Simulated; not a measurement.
# InSb3: trial inputs

The task: vary one input for InSb3 at random, run each variation, and where one fails, undo its changes one group at a time.

Method: DFT PBE, scalar-relativistic, plane waves, PAW for the reference; the trials change it, as their inputs show.

6 further runs of the same task are left out: 2 for a known fault of the program, 4 set aside as unsound or not needed.

### 1 The structure to begin with

The structure is cubic, space group Fm-3m (No. 225). The conventional cell has a = 7.589 Å, b = 7.589 Å, c = 7.589 Å, α = 90.00°, β = 90.00°, γ = 90.00°. Around In (site symmetry m-3m) lie 8 Sb at 3.29 Å. Around Sb (site symmetry -43m) lie 4 In at 3.29 Å and 4 Sb at 3.29 Å. Sb (site symmetry m-3m) is surrounded by 8 Sb at 3.29 Å.

Coordinates:

```
CELL_PARAMETERS angstrom
0.00000 3.79455 3.79455
3.79455 0.00000 3.79455
3.79455 3.79455 0.00000
ATOMIC_POSITIONS crystal
In 0.00000 0.00000 0.00000
Sb 0.25000 0.25000 0.25000
Sb 0.75000 0.75000 0.75000
Sb 0.50000 0.50000 0.50000
```

The structure comes from the Materials Project (structure only); it is used as listed.

### 2 The reference input

Input file input.yaml:

```yaml
crystal:
  lattice:
    - [0.0, 3.794555, 3.794555]
    - [3.794555, 0.0, 3.794555]
    - [3.794555, 3.794555, 0.0]
  atoms:
    - { symbol: In, position: [0.0, 0.0, 0.0] }
    - { symbol: Sb, position: [0.25, 0.25, 0.25] }
    - { symbol: Sb, position: [0.75, 0.75, 0.75] }
    - { symbol: Sb, position: [0.5, 0.5, 0.5] }
basis:
  ecutwfc: 420
kpoints:
  mp_grid: { grid: [4, 4, 4] }
hamiltonian:
  xc: pbe
scf:
  occupations: { method: gaussian, width: 0.1 }
output:
  forces: true
  stress: true
  eigenvalues: true
```

It was run beforehand and gave: -6262.5971 eV/atom at zero smearing, pressure -1.29 GPa, largest force 0.000 eV/Å, no gap on the mesh, in 7 SCF cycles and 3.3 s.

The inputs are trials, many of them unsound on purpose. Their numbers show the effect of the settings and aren't properties of the material. Energies are extrapolated to zero smearing. Many trials also carry a cap on SCF cycles, which stays when other changes are undone.

### 3 Trial 1

Input file input.yaml:

```yaml
crystal:
  lattice:
    - [0.0, 3.794555, 3.794555]
    - [3.794555, 0.0, 3.794555]
    - [3.794555, 3.794555, 0.0]
  atoms:
    - { symbol: In, position: [0.557, 0.507, 0.134] }
    - { symbol: Sb, position: [0.807, 0.757, 0.384] }
    - { symbol: Sb, position: [1.307, 1.257, 0.884] }
    - { symbol: Sb, position: [1.057, 1.007, 0.634] }
basis:
  ecutwfc: 420
  ecutrho_ratio: 12
kpoints:
  mp_grid: { grid: [4, 4, 4] }
hamiltonian:
  xc: mbj
scf:
  occupations: { method: gaussian, width: 0.1 }
  convergence: { dr2_threshold: tight }
  max_iter: 69
output:
  forces: true
  stress: true
  eigenvalues: true
```

Run with:

```
$ dft run input.yaml --threads 1 --pin off --max-ram 1331MiB --backend cpu --events-out ev --progress --plain --runs-dir out
```

What it wrote:

```text
Error: YAML parse error: error: line 17 column 7: hamiltonian.xc: unknown variant `mbj`, expected one of `lda`, `lda-pw`, `pw92`, `pbe`, `pbesol`, `rpbe`, `revpbe`, `blyp`, `pbe0`, `revpbe0`, `b3lyp`, `b3lyp5`, `hse06`, `wpbeh`, `hiss`, `lc_wpbe`, `cam_b3lyp`, `hf`, `r2scan`, `r2scanh`, `r2scan0`, `r2scan50`
  --> <input>:17:7
   |
15 |   mp_grid: { grid: [4, 4, 4] }
16 | hamiltonian:
17 |   xc: mbj
   |       ^ hamiltonian.xc: unknown variant `mbj`, expected one of `lda`, `lda-pw`, `pw92`, `pbe`, `pbesol`, `rpbe`, `revpbe`, `blyp`, `pbe0`, `revpbe0`, `b3lyp`, `b3lyp5`, `hse06`, `wpbeh`, `hiss`, `lc_wpbe`, `cam_b3lyp`, `hf`, `r2scan`, `r2scanh`, `r2scan0`, `r2scan50`
18 | scf:
19 |   occupations: { method: gaussian, width: 0.1 }
   |
```

Run time: 0.01 s. Hardware: 1 thread, shared host; peak memory 0.05 GiB.

The program refuses the input.

### 4 Trial 1, with the functional set back

Edit input.yaml of step 3 so:

```diff
@@ -16,3 +16,3 @@
 hamiltonian:
-  xc: mbj
+  xc: pbe
 scf:
```

Run with:

```
$ dft run input.yaml --threads 1 --pin off --max-ram 1331MiB --backend cpu --events-out ev --progress --plain --runs-dir out
```

What it wrote:

```text
Error: YAML parse error: error: line 20 column 33: expected `<number> [<unit>]`, got `tight`
  --> <input>:20:33
   |
18 | scf:
19 |   occupations: { method: gaussian, width: 0.1 }
20 |   convergence: { dr2_threshold: tight }
   |                                 ^ expected `<number> [<unit>]`, got `tight`
21 |   max_iter: 69
22 | output:
   |
```

Wall time 0.01 s (1 thread, shared host); peak memory 0.05 GiB.

The program refuses the input.

### 5 Trial 1, with the SCF limits set back

Edit input.yaml of step 4 so:

```diff
@@ -19,3 +19,2 @@
   occupations: { method: gaussian, width: 0.1 }
-  convergence: { dr2_threshold: tight }
   max_iter: 69
```

Run with:

```
$ dft run input.yaml --threads 1 --pin off --max-ram 1331MiB --backend cpu --events-out ev --progress --plain --runs-dir out
```

What it wrote, shortened:

```text
[...]
SCF converged after 7 iterations
Free energy (F): -25050.410656 eV
[...]
E sigma→0 (E₀):  -25050.388491 eV
Entropy (-TS):   -0.044331 eV (-11.083 meV/atom)
Fermi energy:    10.939525 eV
[...]
--- Forces (eV/Å), atoms counted from 1 ---
  atom   1  In     0.00000000     0.00000000     0.00000000
  atom   2  Sb    -0.00000000     0.00000000     0.00000000
  atom   3  Sb     0.00000000     0.00000000    -0.00000000
  atom   4  Sb     0.00000000    -0.00000000     0.00000000
[...]
--- Stress (GPa, compression-positive) ---
       -1.289113      -0.000000      -0.000000
       -0.000000      -1.289113       0.000000
        0.000000      -0.000000      -1.289113
  P = ⅓ Tr σ = -1.2891 GPa (-12.891 kbar)
--- Band table (eV; the first three rows and the last of 8) ---
[...]
```

Run time: 5.3 s. Hardware: 1 thread of an Arm CPU, shared host; peak memory 0.55 GiB.

The run converges in 7 SCF iterations on 8 irreducible k-points: the reference's energy to 0.01 meV per atom, pressure -1.29 GPa, no gap on the mesh.

### 6 Trial 2

Edit input.yaml of step 2 so:

```diff
@@ -13,3 +13,3 @@
 kpoints:
-  mp_grid: { grid: [4, 4, 4] }
+  mp_grid: { grid: [5, 5, 5] }
 hamiltonian:
@@ -18,5 +18,9 @@
   occupations: { method: gaussian, width: 0.1 }
+  max_iter: 80
+  convergence: { dr2_threshold: "1e-10 eV" }
 output:
   forces: true
-  stress: true
+  stress: false
   eigenvalues: true
+magnetization:
+  magnetic_field: [0, 0, 5]
```

Run with:

```
$ dft run input.yaml --threads 1 --pin off --max-ram 1331MiB --backend cpu --events-out ev --progress --plain --runs-dir out
```

What it wrote:

```text
Error: inconsistent input (magnetization.spin_polarized): false but per-atom `spin:`, `per_species`, `initial_magnetization`, `magnetic_field`, or `spin_locking` is set
```

Run time: 0.01 s. Hardware: 1 thread, shared host; peak memory 0.05 GiB.

The program refuses the input.

### 7 Trial 2, with the spin settings set back

Edit input.yaml of step 6 so:

```diff
@@ -24,3 +24 @@
   eigenvalues: true
-magnetization:
-  magnetic_field: [0, 0, 5]
```

Run with:

```
$ dft run input.yaml --threads 1 --pin off --max-ram 1331MiB --backend cpu --events-out ev --progress --plain --runs-dir out
```

What it wrote, shortened:

```text
Warning: RAYON_NUM_THREADS=1 ignored (pool sized by the plan → 1); use --threads N
[...]
Pseudopotentials: kind: paw
Pseudopotential: In, paw, valence charge 13, recommended cutoff 420 eV (normal), In.paw
Pseudopotential: Sb, paw, valence charge 15, recommended cutoff 420 eV (normal), Sb.paw
Functional definition: PBE
[...]
Crystal: 4 atoms, lattice volume = 109.273 Å³
Basis set: ecut = 420 eV, 2109 PW (Γ), exchange–correlation on 72×72×72 points (8 copies of the dense FFT grid, shifted against one another)
Bands: 35, of which v1, the nominal top of the filled ones, is band 29 counted from 1 (28 counted from 0)
Symmetry: 48 space group operations
Space group: Fm-3m (ITA 225), of the structure as read, at distance tolerance 4.8e-5 Å
k-points: 10 of 125
[...]
SCF iter   1: F=—  HF=-25050.701927 eV  |F-HF|=—  |Δ(HF+E_count)|=         —  Δρ=1.48e-3  dr2=5.83e-3  ethr=1.77e-3  ⟨swp⟩=8.9  Hψ=1540  notcnv=0
[...]
SCF iter   9: F=-25050.697571 eV  HF=-25050.697571 eV  |F-HF|=4.37e-11  |Δ(HF+E_count)|=  5.82e-11  Δρ=2.30e-7  dr2=4.10e-11  ethr=1.00e-12  ⟨swp⟩=8.2  Hψ=1389  notcnv=0
[...]
SCF converged after 9 iterations
Free energy (F): -25050.697571 eV
[...]
E sigma→0 (E₀):  -25050.691205 eV
Entropy (-TS):   -0.012733 eV (-3.183 meV/atom)
Fermi energy:    10.655467 eV
[...]
--- Forces (eV/Å), atoms counted from 1 ---
  atom   1  In    -0.00000000     0.00000000    -0.00000000
  atom   2  Sb     0.00000000     0.00000000    -0.00000000
  atom   3  Sb     0.00000000    -0.00000000    -0.00000000
  atom   4  Sb     0.00000000    -0.00000000     0.00000000
[...]
--- Band table (eV; the first three rows and the last of 10) ---
[...]
```

It took 3.7 s on 1 thread of an Arm CPU, shared host; peak memory 0.35 GiB.

The run converges in 9 SCF iterations on 10 irreducible k-points: energy 75.7 meV per atom below the reference, no gap on the mesh.

### 8 Trial 3

Edit input.yaml of step 2 so:

```diff
@@ -13,7 +13,9 @@
 kpoints:
-  mp_grid: { grid: [4, 4, 4] }
+  mp_grid: { grid: [2, 2, 1], shift: [0, 0, 0.5] }
 hamiltonian:
-  xc: pbe
+  xc: pbesol
 scf:
-  occupations: { method: gaussian, width: 0.1 }
+  occupations: { method: tetrahedron_uncorrected }
+  algorithm: direct_min
+  max_iter: 64
 output:
```

Run with:

```
$ dft run input.yaml --threads 1 --pin off --max-ram 1331MiB --backend cpu --events-out ev --progress --plain --runs-dir out
```

What it wrote:

```text
Error: inconsistent input (scf.algorithm, scf.occupations.method): direct minimisation with tetrahedron occupations — the free energy that is minimised is that of smeared or fixed occupations, and a tetrahedron fill has neither; use a smearing scheme or fixed occupations, or the default algorithm without scf.convergence.dm_fallback
```

Wall time 0.01 s (1 thread, shared host); peak memory 0.05 GiB.

The program refuses the input.

### 9 Trial 3, with the solver set back

Edit input.yaml of step 8 so:

```diff
@@ -18,3 +18,2 @@
   occupations: { method: tetrahedron_uncorrected }
-  algorithm: direct_min
   max_iter: 64
```

Run with:

```
$ dft run input.yaml --threads 1 --pin off --max-ram 1331MiB --backend cpu --events-out ev --progress --plain --runs-dir out
```

What it wrote, shortened:

```text
Warning: crystal.symmetry: narrowed to the stabiliser of the k-point mesh — unitary ops 48 → 8; excluded 40 operations that carry a point of the 2×2×1 mesh (shift [0, 0, 0.5]) off the mesh (the run samples exactly the mesh kpoints.mp_grid names, as under crystal.symmetry.detect: false, [...]
Warning: RAYON_NUM_THREADS=1 ignored (pool sized by the plan → 1); use --threads N
band count auto-derived: 38 (N_el = 58.0; filled up to band 29; 35 by the electrons, moments and atoms)
[...]
Pseudopotentials: kind: paw
Pseudopotential: In, paw, valence charge 13, recommended cutoff 420 eV (normal), In.paw
Pseudopotential: Sb, paw, valence charge 15, recommended cutoff 420 eV (normal), Sb.paw
Functional definition: PBEsol
[...]
Crystal: 4 atoms, lattice volume = 109.273 Å³
Basis set: ecut = 420 eV, 2109 PW (Γ), exchange–correlation on 72×72×72 points (8 copies of the dense FFT grid, shifted against one another)
Bands: 38, of which v1, the nominal top of the filled ones, is band 29 counted from 1 (28 counted from 0)
Symmetry: 8 space group operations
k-points: 2 of 4
[...]
SCF iter   1: F=—  HF=-24747.232199 eV  |F-HF|=—  |Δ(HF+E_count)|=         —  Δρ=9.86e-3  dr2=1.94e-1  ethr=1.77e-3  ⟨swp⟩=8.0  Hψ=349  notcnv=0
[...]
SCF iter   7: F=-24747.158252 eV  HF=-24747.158252 eV  |F-HF|=9.12e-8  |Δ(HF+E_count)|=   1.98e-6  Δρ=1.09e-5  dr2=8.75e-8  ethr=1.72e-10  ⟨swp⟩=8.0  Hψ=402  notcnv=0
[...]
SCF converged after 7 iterations
Free energy (F): -24747.158252 eV
[...]
E sigma→0 (E₀):  -24747.158252 eV
Entropy (-TS):   -0.053897 eV (-13.474 meV/atom)
Fermi energy:    11.388068 eV
[...]
--- Forces (eV/Å), atoms counted from 1 ---
  atom   1  In     0.00000000     0.00000000     0.00000000
  atom   2  Sb     0.00000000     0.00000000    -0.70213454
  atom   3  Sb     0.00000000     0.00000000     0.70213454
  atom   4  Sb     0.00000000     0.00000000    -0.00000000
[...]
--- Stress (GPa, compression-positive) ---
       -0.419600     -11.666940       0.000000
      -11.666940      -0.419600       0.000000
        0.000000       0.000000      12.888901
  P = ⅓ Tr σ = 4.0166 GPa (40.166 kbar)
--- Band table (eV) ---
[...]
```

Run time: 1.5 s. Hardware: 1 thread of an Arm CPU, shared host; peak memory 0.3 GiB.

The run converges in 7 SCF iterations on 2 irreducible k-points: pressure 4.02 GPa, largest force 0.702 eV/Å, no gap on the mesh. It warns that the mesh lowers the symmetry.

(Part 1 of 2 ends here.)
